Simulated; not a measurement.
Program: an electronic-structure code.

Input:

```yaml
accuracy: low
crystal:
  lattice:
    - [-2.76405, -1.595825, 9.143933]
    - [2.76405, -1.595825, 9.143933]
    - [0.0, 3.19165, 9.143933]
  atoms:
    - { symbol: Ta, position: [0.0, 0.0, 0.0] }
    - { symbol: Ta, position: [0.25, 0.25, 0.25] }
    - { symbol: Ag, position: [0.1246, 0.1246, 0.1246] }
    - { symbol: Ag, position: [0.3746, 0.3746, 0.3746] }
    - { symbol: O, position: [0.0657, 0.1756, 0.6352] }
    - { symbol: O, position: [0.6352, 0.0657, 0.1756] }
    - { symbol: O, position: [0.1756, 0.6352, 0.0657] }
    - { symbol: O, position: [0.8852, 0.4256, 0.3157] }
    - { symbol: O, position: [0.4256, 0.3157, 0.8852] }
    - { symbol: O, position: [0.3157, 0.8852, 0.4256] }
    - { symbol: Ta, position: [0.5, 0.5, 0.5] }
    - { symbol: Ta, position: [0.75, 0.75, 0.75] }
    - { symbol: Ag, position: [0.6246, 0.6246, 0.6246] }
    - { symbol: Ag, position: [0.8746, 0.8746, 0.8746] }
    - { symbol: O, position: [0.5657, 0.6756, 0.1352] }
    - { symbol: O, position: [0.1352, 0.5657, 0.6756] }
    - { symbol: O, position: [0.6756, 0.1352, 0.5657] }
    - { symbol: O, position: [0.3852, 0.9256, 0.8157] }
    - { symbol: O, position: [0.9256, 0.8157, 0.3852] }
    - { symbol: O, position: [0.8157, 0.3852, 0.9256] }
basis:
  ecutwfc: 420.0
kpoints:
  mp_grid: { grid: [2, 2, 2] }
hamiltonian:
  xc: pbe
scf:
  occupations: { method: fermi_dirac, width: 0.36 }
  lower_state_search: "off"
  max_iter: 3
md:
  timestep: 1
  n_steps: 25
  ensemble: nvt_langevin
  temperature: 300.0
  initial_velocities: maxwell_boltzmann
  seed: 199510
  friction: 0.02
```

Command:

```bash
$ dft run input.yaml --threads 2 --pin off --max-ram 5120MiB --backend cpu --events-out ev --progress --plain --runs-dir out
```

Task: What happens when this is run?

Result: The calculation stopped without meeting its thresholds.

```
[...]
Error: did not converge after 3 iterations: dr2 = 9.20e-4 (threshold 2.00e-8), under the density mixer `msr1`, which `scf.mixing.algorithm: auto` chose by the deck's other keys (type `scf.mixing.algorithm: msr1` to keep it); raise `scf.max_iter`, which need not help a stalled SCF, or adjust the mixing (`scf.mixing`) or, under a smearing, its width (`scf.occupations.width`, in either direction: another width is another result); this run sums exchange and correlation on more points than the dense …
```

Run time: the run behind this (20 atoms in its input, 3 SCF iterations) lasted 2 s of wall time on 2 threads of Intel Xeon 6975P-C (Granite Rapids). The host was shared, and the program was a development build.
